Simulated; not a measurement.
# BeSe: stress in a strained cell

BeSe is deformed so: equal xx and yy strain of +1 %. What stress and forces result, by LAPW, PAW and all-electron datasets made for the crystal?

Program: an electronic-structure code. Level of theory: DFT PBEsol, scalar-relativistic. These are calculated values, not measurements.

**1. The starting structure**

The structure is cubic, space group F-43m (No. 216). Conventional cell: a = 5.070 Å, b = 5.070 Å, c = 5.070 Å, α = 90.00°, β = 90.00°, γ = 90.00°. Be (site symmetry -43m) has 4 Se at 2.20 Å as nearest neighbours. Around Se (site symmetry -43m) lie 4 Be at 2.20 Å.

Structure file:

```cif
data_structure
_symmetry_space_group_name_H-M 'P 1'
_symmetry_Int_Tables_number 1
_cell_length_a 3.5850
_cell_length_b 3.5850
_cell_length_c 3.5850
_cell_angle_alpha 60.000
_cell_angle_beta 60.000
_cell_angle_gamma 60.000
_cell_volume 32.58
loop_
_atom_site_label
_atom_site_type_symbol
_atom_site_fract_x
_atom_site_fract_y
_atom_site_fract_z
_atom_site_occupancy
Be1 Be 0.00000 0.00000 0.00000 1
Se1 Se 0.75000 0.75000 0.75000 1
```

Atoms are numbered in the order of the input: Be1, Se2.

**2. The deformed structure**

Space group F-43m before, I-4m2 after.

**3. All-electron LAPW**

Contents of input.yaml:

```yaml
crystal:
  lattice:
    - [0.0, 2.56035, 2.535]
    - [2.56035, 0.0, 2.535]
    - [2.56035, 2.56035, 0.0]
  atoms:
    - { symbol: Be, position: [0.0, 0.0, 0.0] }
    - { symbol: Se, position: [0.75, 0.75, 0.75] }
kpoints:
  mp_grid: { grid: [10, 10, 10] }
  band_path:
    path:
      - [0.0, 0.0, 0.0]
      - [0.0, 0.5, 0.5]
      - [0.25, 0.75, 0.5]
      - [0.0, 0.5, 0.0]
      - [0.0, 0.0, 0.0]
      - [0.5, 0.5, 0.0]
      - [0.3775125, 0.6224875, 0.0]
      - [-0.3775125, 0.3775125, 0.0]
      - [0.0, 0.0, 0.0]
    npoints: 5
scf:
  occupations: { method: fermi_dirac, width: 0.03 }
hamiltonian:
  xc: pbesol
  pseudopotentials: { kind: all_electron, lapw: { basis_error: 0.0005 } }
output:
  forces: true
  stress: true
  eigenvalues: true
```

Run with:

```console
> dft run input.yaml --threads 1 --pin off --max-ram 3072MiB --backend cpu --events-out ev --progress --plain --runs-dir out
```

The program printed, cut to the lines that bear on the results:

```text
LAPW: plane waves up to 8.562 Å⁻¹, error target 5.0e-4 eV per atom; small_component_spin mean_spin; Be in spheres of 0.916 Å, 4 of its electrons in bands, Dirac shells []; Se in spheres of 1.294 Å, 24 of its electrons in bands, Dirac shells []
[...]
Pseudopotentials: kind: all_electron
Pseudopotential: Be, LAPW, valence charge 4, Koelling and Harmon's equation, gaussian nucleus
Pseudopotential: Se, LAPW, valence charge 24, Koelling and Harmon's equation, gaussian nucleus
Functional definition: PBEsol
[...]
Crystal: 2 atoms, lattice volume = 33.236 Å³
Basis set: ecut = 279.3097940176957 eV, 339 PW (Γ), exchange–correlation at level 2
Bands: 18, of which v1, the nominal top of the filled ones, is band 14 counted from 1 (13 counted from 0)
Symmetry: 8 space group operations
Space group: I-4m2 (ITA 119), of the structure as read, at distance tolerance 3.2e-5 Å
k-points: 102 of 1000 (time reversal used)
[...]
SCF iter   1: F=—  HF=-66482.054665 eV  |F-HF|=—  |Δ(HF+E_count)|=         —  Δρ=3.28e-2  dr2=4.27e-1  ethr=1.52e-3  ⟨swp⟩=2.0  Hψ=12298  notcnv=0
[...]
the basis was enlarged: its passes take 127.6 KiB over the memory plan, 1 of 1 planned eigensolver slots
[...]
SCF iter   6: F=-66481.917469 eV  HF=-66481.917469 eV  |F-HF|=9.82e-9  |Δ(HF+E_count)|=   7.76e-8  Δρ=5.17e-6  dr2=5.64e-9  ethr=1.29e-9  ⟨swp⟩=2.0  Hψ=5100  notcnv=0
[...]
NSCF: frozen V_eff on 41 k-points
SCF converged after 6 iterations
Free energy (F): -66481.917469 eV
[...]
E sigma→0 (E₀):  -66481.917469 eV
Fermi energy:    8.970635 eV
[...]
--- Forces (eV/Å), atoms counted from 1 ---
  atom   1  Be     0.00000000     0.00000000     0.00000000
  atom   2  Se    -0.00000000     0.00000000    -0.00000000
[...]
--- Stress (GPa, compression-positive) ---
        0.930710       0.000000      -0.000000
        0.000000       0.930710      -0.000000
       -0.000000      -0.000000       1.696563
  P = ⅓ Tr σ = 1.1860 GPa (11.860 kbar)
--- Band table (eV; the first three rows and the last of 102) ---
  k-point 0: bands = ["-198.8893", "-138.5553", "-138.5553", "-138.5540", "-91.1024", "-39.0029", "-39.0017", "-39.0017", "-38.9959", "-38.9944", "-6.2274", "7.7391", "7.7391", "7.7929", "12.1513", "12.7326", "12.7511", "12.7511"]
[...]
```

Wall time 24 s (1 thread of Arm Neoverse V1, shared host); peak memory 0.33 GiB.

In short: pressure 1.19 GPa; gap 2.35 eV, indirect from Γ to M.

**4. PAW with frozen cores**

Contents of input.yaml:

```yaml
crystal:
  lattice:
    - [0.0, 2.56035, 2.535]
    - [2.56035, 0.0, 2.535]
    - [2.56035, 2.56035, 0.0]
  atoms:
    - { symbol: Be, position: [0.0, 0.0, 0.0] }
    - { symbol: Se, position: [0.75, 0.75, 0.75] }
kpoints:
  mp_grid: { grid: [10, 10, 10] }
scf:
  occupations: { method: fermi_dirac, width: 0.03 }
hamiltonian:
  xc: pbesol
  pseudopotentials: { kind: paw }
output:
  forces: true
  stress: true
  eigenvalues: true
  efg: { contact_densities: true }
  write_density: true
  write_potential: true
  elf: true
  volumetric_format: npy
```

Run with:

```console
> dft run input.yaml --threads 1 --pin off --max-ram 3072MiB --backend cpu --events-out ev --progress --plain --runs-dir out
```

The program printed, cut to the lines that bear on the results:

```text
[...]
Pseudopotentials: kind: paw
Pseudopotential: Be, paw, valence charge 2, recommended cutoff 420 eV (normal)
Pseudopotential: Se, paw, valence charge 16, recommended cutoff 420 eV (normal)
[... 1 set-up line as earlier in the session ...]
[...]
Crystal: 2 atoms, lattice volume = 33.236 Å³
Basis set: ecut = 420 eV, 637 PW (Γ), exchange–correlation on 50×50×50 points (8 copies of the dense FFT grid, shifted against one another)
Bands: 13, of which v1, the nominal top of the filled ones, is band 9 counted from 1 (8 counted from 0)
[... 2 set-up lines as earlier in the session ...]
k-points: 102 of 1000 (time reversal used)
[...]
SCF iter   1: F=—  HF=-5516.160612 eV  |F-HF|=—  |Δ(HF+E_count)|=         —  Δρ=2.07e-3  dr2=2.01e-3  ethr=1.77e-3  ⟨swp⟩=6.2  Hψ=8145  notcnv=0
[...]
Fermi energy:    8.417921 eV
[...]
--- Forces (eV/Å), atoms counted from 1 ---
  atom   1  Be     0.00000000     0.00000000     0.00000000
  atom   2  Se     0.00000000     0.00000000    -0.00000000
[...]
--- Stress (GPa, compression-positive) ---
        0.947691      -0.000000      -0.000000
        0.000000       0.947691      -0.000000
       -0.000000      -0.000000       1.712830
  P = ⅓ Tr σ = 1.2027 GPa (12.027 kbar)
--- PAW observables at the nuclei: V_zz in 10²¹ V/m², potentials from the cell's mean, atoms counted from 1 ---
  atom   1  Be V_zz =    +0.012442   η = 0.0000   by run symmetry: allowed
            electrostatic potential = -241.888487 V   contact ρ = 235.706553 e/Å³
  atom   2  Se V_zz =    -0.419798   η = 0.0000   by run symmetry: allowed
            electrostatic potential = -4709.356858 V   contact ρ = 262381.987139 e/Å³
--- Band table (eV; the first three rows and the last of 102) ---
  k-point 0: bands = ["-39.5657", "-39.5644", "-39.5644", "-39.5587", "-39.5571", "-6.7810", "7.1861", "7.1861", "7.2399", "11.5966", "12.1790", "12.1975", "12.1975"]
[...]
```

Wall time 6.5 s (1 thread of Arm Neoverse V1, shared host); peak memory 0.38 GiB.

In short: pressure 1.20 GPa; gap on the k mesh 2.35 eV; Vzz Be1 0.01 (η = 0.00), Se2 -0.42 (η = 0.00) (10²¹ V/m²).

The fields are shown in the conventional cell of this run's space group, carried over from its grid by interpolation.

Density in a lattice plane of the grid's cell (edges 3.62 and 5.07 Å, at 0.000 of the third edge), which holds Be and Se.

Ten even steps from ' ' (0.02 e/Å³) to '@' (39.97 e/Å³):
```
                                    
                                    
                                    
                                    
                                    
                                    
                                    
                                    
                                    
                                    
                                    
                                    
                ......              
              ..==**==..            
              ::##@@##::            
              ..==**==..            
                ......              
                                    
                                    
                                    
```
Columns run along the first of these edges and rows up along the second, over one cell in 18 and 20 even steps from the bottom left corner. Atoms in the plane (fractional): Be at (0.00, 0.00), Se at (0.50, 0.25).

ELF in the same plane.

Ten even steps from '0' (0.00) to '9' (0.89):
```
000123444444432100
011111111111111111
222211000000011222
332210000000001223
221110000000001112
111000000000000011
000000000000000000
000000011111000000
000001234443210000
000013567776531000
000235778887753200
001357888888875310
013577876667877531
124788753235788742
236888741014788863
347999863236899974
247999987678999974
026999998889999962
002689988888998620
000257777777775200
```
Columns run along the first of these edges and rows up along the second, over one cell in 18 and 20 even steps from the bottom left corner. Atoms in the plane (fractional): Be at (0.00, 0.00), Se at (0.50, 0.25).

Both are smooth fields of the valence electrons: close to the nuclei they are not physical.

The highest ELF values outside the cores: 0.90 on the Be–Se line, 1.1 Å from Be.

**5. All-electron PAW on datasets made for the crystal**

input.yaml: that of step 4 with these lines changed.

```diff
@@ -14,3 +14,3 @@
   xc: pbesol
-  pseudopotentials: { kind: paw }
+  pseudopotentials: { kind: all_electron, datasets: crystal }
 output:
@@ -20,5 +20 @@
   efg: { contact_densities: true }
-  write_density: true
-  write_potential: true
-  elf: true
-  volumetric_format: npy
```

Run with:

```console
> dft run input.yaml --threads 1 --pin off --max-ram 3072MiB --backend cpu --events-out ev --progress --plain --runs-dir out
```

The program printed, cut to the lines that bear on the results:

```text
[...]
[... 1 set-up line as earlier in the session ...]
Pseudopotential: Be, paw, valence charge 2, recommended cutoff 220 eV (normal), Koelling and Harmon's equation, gaussian nucleus
Pseudopotential: Se, paw, valence charge 16, recommended cutoff 220 eV (normal), Koelling and Harmon's equation, gaussian nucleus
[... 1 set-up line as earlier in the session ...]
[...]
Crystal: 2 atoms, lattice volume = 33.236 Å³
Basis set: ecut = 220 eV, 259 PW (Γ), exchange–correlation on 40×40×40 points (8 copies of the dense FFT grid, shifted against one another)
Bands: 8, of which v1, the nominal top of the filled ones, is band 4 counted from 1 (3 counted from 0)
[... 2 set-up lines as earlier in the session ...]
k-points: 102 of 1000 (time reversal used)
[...]
--- Forces (eV/Å), atoms counted from 1 ---
  atom   1  Be     0.00000000     0.00000000     0.00000000
  atom   2  Se     0.00000000    -0.00000000    -0.00000000
[...]
--- Stress (GPa, compression-positive) ---
        0.928120       0.000000      -0.000000
        0.000000       0.928120      -0.000000
       -0.000000      -0.000000       1.693789
  P = ⅓ Tr σ = 1.1833 GPa (11.833 kbar)
  It holds what live shells' own plane waves past their cutoff add
--- PAW observables at the nuclei: V_zz in 10²¹ V/m², potentials from the cell's mean, atoms counted from 1 ---
  atom   1  Be V_zz =    +0.010648   η = 0.0000   by run symmetry: allowed
            electrostatic potential = -241.252050 V   contact ρ = 235.739994 e/Å³
  atom   2  Se V_zz =    -0.418153   η = 0.0000   by run symmetry: allowed
            electrostatic potential = -4707.691839 V   contact ρ = 262450.053640 e/Å³
--- Band table (eV; the first three rows and the last of 102) ---
  k-point 0: bands = ["-6.2274", "7.7390", "7.7390", "7.7928", "12.1514", "12.7326"]
[...]
```

Wall time 7.7 s (1 thread of Arm Neoverse V1, shared host); peak memory 0.42 GiB.

This run gives: pressure 1.18 GPa; gap on the k mesh 2.35 eV; Vzz Be1 0.01 (η = 0.00), Se2 -0.42 (η = 0.00) (10²¹ V/m²).

**6. Side by side**

Stress (GPa, compression positive):

```
          method    xx    yy    zz    yz    xz    xy
            LAPW  0.93  0.93  1.70  0.00  0.00  0.00
             PAW  0.95  0.95  1.71  0.00  0.00  0.00
crystal datasets  0.93  0.93  1.69  0.00  0.00  0.00
```

| method | pressure (GPa) | gap on the k mesh (eV) | Vzz Be1 (10²¹ V/m²) | Vzz Se2 (10²¹ V/m²) | SCF cycles, all passes |
| --- | --- | --- | --- | --- | --- |
| LAPW | 1.19 | 2.35 | – | – | 6 |
| PAW | 1.20 | 2.35 | 0.01 | -0.42 | 6 |
| crystal datasets | 1.18 | 2.35 | 0.01 | -0.42 | 7 |

**7. What came out**

| quantity | value |
| --- | --- |
| pressure | LAPW 1.19, PAW 1.20, crystal datasets 1.18 GPa |
| largest shear or deviatoric stress (LAPW) | 0.51 GPa |

**Reading.** The largest part of the stress beyond the pressure is 0.51 GPa in size, in the zz component; the atoms are carried along and not relaxed. No run of the undeformed cell stands beside it, so the pressure holds what the given cell had before the change. PAW: stress within 0.02 GPa of LAPW. Crystal datasets: stress within 0.01 GPa of LAPW.
